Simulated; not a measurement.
# Ge: a listed cell, distorted in several ways, part 2 of 2

How do energy, forces, pressure and gap of Ge change under distortions that keep the symmetry, other functionals? Each case is one self-consistent run.

DFT PBE, scalar-relativistic, plane waves, PAW.

### Step 6. A distortion that keeps the symmetry

Against the listed cell: strain xx, yy, zz, yz, xz, xy = -2.7, -2.7, -5.7, +0.0, +0.0, +0.0 %; atoms moved by 0.03 Å root mean square, at most 0.03 Å.

input.yaml

```yaml
crystal:
  lattice:
    - [3.8876522325, 0.0, 0.0]
    - [-1.9438261163, 3.3668055944, 0.0]
    - [0.0, 0.0, 6.2199137179]
  atoms:
    - { symbol: Ge, position: [0.6666666667, 0.3333333333, 0.067447133] }
    - { symbol: Ge, position: [0.3333333333, 0.6666666667, 0.567447133] }
    - { symbol: Ge, position: [0.6666666667, 0.3333333333, 0.432552867] }
    - { symbol: Ge, position: [0.3333333333, 0.6666666667, 0.932552867] }
basis:
  ecutwfc: 420
kpoints:
  mp_grid: { grid: [12, 12, 6] }
hamiltonian:
  xc: pbe
scf:
  occupations: { method: gaussian, width: 0.1 }
output:
  forces: true
  stress: true
  eigenvalues: true
```

The run is started by

```sh
$ dft run input.yaml --threads 1 --pin off --max-ram 1331MiB --backend cpu --events-out ev --progress --plain --runs-dir out
```

Log, shortened:

```text
Warning: RAYON_NUM_THREADS=1 ignored (pool sized by the plan → 1); use --threads N
[...]
Pseudopotentials: kind: paw
Pseudopotential: Ge, paw, valence charge 14, recommended cutoff 420 eV (normal), Ge.paw
Functional definition: PBE
[...]
Crystal: 4 atoms, lattice volume = 81.412 Å³
Basis set: ecut = 420 eV, 1605 PW (Γ), exchange–correlation on 54×54×90 points (8 copies of the dense FFT grid, shifted against one another)
Bands: 34, of which v1, the nominal top of the filled ones, is band 28 counted from 1 (27 counted from 0)
Symmetry: 24 space group operations
Space group: P63/mmc (ITA 194), of the structure as read, at distance tolerance 4.3e-5 Å
k-points: 76 of 864
[...]
SCF iter   1: F=—  HF=-17179.197900 eV  |F-HF|=—  |Δ(HF+E_count)|=         —  Δρ=1.19e-3  dr2=1.54e-3  ethr=1.77e-3  ⟨swp⟩=5.5  Hψ=9784  notcnv=0  defer=1
[...]
SCF iter   6: F=-17179.195474 eV  HF=-17179.195474 eV  |F-HF|=2.54e-8  |Δ(HF+E_count)|=   1.82e-8  Δρ=3.27e-6  dr2=1.11e-8  ethr=1.79e-10  ⟨swp⟩=6.1  Hψ=11595  notcnv=0
[...]
SCF converged after 6 iterations
Free energy (F): -17179.195474 eV
[...]
E sigma→0 (E₀):  -17179.195142 eV
Entropy (-TS):   -0.000664 eV (-0.166 meV/atom)
Fermi energy:    10.330964 eV
[...]
--- Forces (eV/Å), atoms counted from 1 ---
  atom   1  Ge     0.00000000    -0.00000000    -1.45276863
  atom   2  Ge    -0.00000000     0.00000000    -1.45276863
  atom   3  Ge     0.00000000    -0.00000000     1.45276863
  atom   4  Ge    -0.00000000     0.00000000     1.45276863
[...]
--- Stress (GPa, compression-positive) ---
        9.483571       0.000000       0.000000
        0.000000       9.483571       0.000000
        0.000000       0.000000      24.180812
  P = ⅓ Tr σ = 14.3827 GPa (143.827 kbar)
--- Band table (eV; the first three rows and the last of 76) ---
[...]
```

It took 4.4 s on 1 thread of an x86-64 CPU, shared host; peak memory 0.51 GiB.

### Step 7. Another functional, on a distorted cell: LDA

What differs from the listed cell: strain xx, yy, zz, yz, xz, xy = +0.3, +0.3, -2.7, +0.0, +0.0, +0.0 %; atoms moved by 0.10 Å root mean square, at most 0.10 Å.

input.yaml

```yaml
crystal:
  lattice:
    - [4.0114174902, 0.0, 0.0]
    - [-2.0057087451, 3.4739894516, 0.0]
    - [0.0, 0.0, 6.4242304592]
  atoms:
    - { symbol: Ge, position: [0.6666666667, 0.3333333333, 0.0780541933] }
    - { symbol: Ge, position: [0.3333333333, 0.6666666667, 0.5780541933] }
    - { symbol: Ge, position: [0.6666666667, 0.3333333333, 0.4219458067] }
    - { symbol: Ge, position: [0.3333333333, 0.6666666667, 0.9219458067] }
basis:
  ecutwfc: 420
kpoints:
  mp_grid: { grid: [12, 12, 6] }
hamiltonian:
  xc: lda
scf:
  occupations: { method: gaussian, width: 0.1 }
output:
  forces: true
  stress: true
  eigenvalues: true
  populations: true
```

The run is started by

```sh
$ dft run input.yaml --threads 1 --pin off --max-ram 1331MiB --backend cpu --events-out ev --progress --plain --runs-dir out
```

Log, shortened:

```text
Warning: RAYON_NUM_THREADS=1 ignored (pool sized by the plan → 1); use --threads N
[...]
Pseudopotentials: kind: paw
Pseudopotential: Ge, paw, valence charge 14, recommended cutoff 420 eV (normal), Ge.paw
Functional definition: SPW92
[...]
Crystal: 4 atoms, lattice volume = 89.526 Å³
Basis set: ecut = 420 eV, 1785 PW (Γ)
Bands: 34, of which v1, the nominal top of the filled ones, is band 28 counted from 1 (27 counted from 0)
Symmetry: 24 space group operations
Space group: P63/mmc (ITA 194), of the structure as read, at distance tolerance 4.5e-5 Å
k-points: 76 of 864
[...]
SCF iter   1: F=—  HF=-16862.108194 eV  |F-HF|=—  |Δ(HF+E_count)|=         —  Δρ=5.09e-3  dr2=8.50e-3  ethr=1.77e-3  ⟨swp⟩=5.7  Hψ=9942  notcnv=0
[...]
SCF iter   6: F=-16862.104852 eV  HF=-16862.104852 eV  |F-HF|=1.75e-9  |Δ(HF+E_count)|=   2.83e-7  Δρ=2.25e-6  dr2=3.89e-9  ethr=1.79e-10  ⟨swp⟩=7.2  Hψ=11208  notcnv=0
[...]
SCF converged after 6 iterations
Free energy (F): -16862.104852 eV
[...]
E sigma→0 (E₀):  -16862.103485 eV
Entropy (-TS):   -0.002734 eV (-0.684 meV/atom)
Fermi energy:    8.594521 eV
[...]
--- Forces (eV/Å), atoms counted from 1 ---
  atom   1  Ge     0.00000000     0.00000000    -3.38018124
  atom   2  Ge    -0.00000000    -0.00000000    -3.38018124
  atom   3  Ge     0.00000000     0.00000000     3.38018124
  atom   4  Ge     0.00000000    -0.00000000     3.38018124
[...]
--- Stress (GPa, compression-positive) ---
       -5.420280       0.000000       0.000000
        0.000000      -5.420280       0.000000
        0.000000       0.000000      15.946938
  P = ⅓ Tr σ = 1.7021 GPa (17.021 kbar)
--- Band table (eV; the first three rows and the last of 76) ---
[...]
--- Löwdin populations: 4 sites ---
  site symbol       q [e]
     0     Ge     13.9784
     1     Ge     13.9784
     2     Ge     13.9784
     3     Ge     13.9784
  spilling = 0.001542 (of n_electrons = 56.000000)
```

It took 5.8 s on 1 thread of an x86-64 CPU, shared host; peak memory 0.51 GiB.

Site by site:

```csv
atom,Löwdin electrons
Ge1,13.98
Ge2,13.98
Ge3,13.98
Ge4,13.98
```

### Step 8. Variant: same input

Edit input.yaml of step 7 so:

```diff
@@ -20,4 +20,3 @@
   forces: true
+  eigenvalues: true
   stress: true
-  eigenvalues: true
-  populations: true
```

The run is started by

```sh
$ dft run input.yaml --threads 1 --pin off --max-ram 1331MiB --backend cpu --events-out ev --progress --plain --runs-dir out
```

Log, shortened:

```text
Warning: RAYON_NUM_THREADS=1 ignored (pool sized by the plan → 1); use --threads N
[...]
Pseudopotentials: kind: paw
Pseudopotential: Ge, paw, valence charge 14, recommended cutoff 420 eV (normal), Ge.paw
Functional definition: SPW92
[...]
Crystal: 4 atoms, lattice volume = 89.526 Å³
Basis set: ecut = 420 eV, 1785 PW (Γ)
Bands: 34, of which v1, the nominal top of the filled ones, is band 28 counted from 1 (27 counted from 0)
Symmetry: 24 space group operations
Space group: P63/mmc (ITA 194), of the structure as read, at distance tolerance 4.5e-5 Å
k-points: 76 of 864
[...]
SCF iter   1: F=—  HF=-16862.108194 eV  |F-HF|=—  |Δ(HF+E_count)|=         —  Δρ=5.09e-3  dr2=8.50e-3  ethr=1.77e-3  ⟨swp⟩=5.7  Hψ=9942  notcnv=0
[...]
SCF iter   6: F=-16862.104852 eV  HF=-16862.104852 eV  |F-HF|=1.75e-9  |Δ(HF+E_count)|=   2.83e-7  Δρ=2.25e-6  dr2=3.89e-9  ethr=1.79e-10  ⟨swp⟩=7.2  Hψ=11208  notcnv=0
[...]
SCF converged after 6 iterations
Free energy (F): -16862.104852 eV
[...]
E sigma→0 (E₀):  -16862.103485 eV
Entropy (-TS):   -0.002734 eV (-0.684 meV/atom)
Fermi energy:    8.594521 eV
[...]
--- Forces (eV/Å), atoms counted from 1 ---
  atom   1  Ge     0.00000000     0.00000000    -3.38018125
  atom   2  Ge    -0.00000000    -0.00000000    -3.38018125
  atom   3  Ge     0.00000000     0.00000000     3.38018125
  atom   4  Ge     0.00000000    -0.00000000     3.38018125
[...]
--- Stress (GPa, compression-positive) ---
       -5.420280       0.000000       0.000000
        0.000000      -5.420280       0.000000
        0.000000       0.000000      15.946938
  P = ⅓ Tr σ = 1.7021 GPa (17.021 kbar)
--- Band table (eV; the first three rows and the last of 76) ---
[...]
```

It took 4.8 s on 1 thread of an x86-64 CPU, shared host; peak memory 0.52 GiB.

```csv
run,ending,energy change,pressure (GPa),gap (eV),force (eV/Å),cycles,time
step 7,converged,0,1.7,0.00,3.38,6,5.8 s
variant,converged,0.0 meV/atom,1.7,0.00,3.38,6,4.8 s
```

Energy and cycle count are those of the reference, so the change (incidental keys) left the result and the number of cycles as they were.

### Step 9. All points side by side

The summary covers parts 1 to 2.

```
step                                          case  energy (meV/atom)  pressure (GPa)  largest force (eV/Å)  gap on the mesh (eV)
                          listed cell, run earlier                  0             2.9                  0.01                  0.00
   2               a change within the space group             +267.1             2.3                  1.60                  0.00
   4          a distortion that keeps the symmetry             +597.0            19.3                  7.12                  0.00
   6          a distortion that keeps the symmetry             +158.4            14.4                  1.45                  0.00
   7  another functional, on a distorted cell: LDA                n/a             1.7                  3.38                  0.00
```

Energies are counted from the listed cell, with the smearing taken to zero. Other atoms or functionals have another zero of energy (n/a). A gap of 0.00 means none on the mesh at this level.

What this shows: The listed cell carries 2.9 GPa and forces up to 0.01 eV/Å at this level, so it is not this functional's equilibrium. The comparable points lie above the listed cell. The costliest is step 4, at 597 meV/atom. Among the distorted cells of the listed formula and level the largest force, 7.12 eV/Å, comes in step 4, shared by 4 atoms. The distorted cells of the listed formula and level show no gap on the mesh.

Counted by bands, a gap of 0.02 eV stays open on the mesh in one run that reads as metallic: the smearing reaches across it. Real Ge has a narrow gap, which semilocal functionals close or nearly close; near the undistorted cell a metallic reading is the functional's, not the solid's.
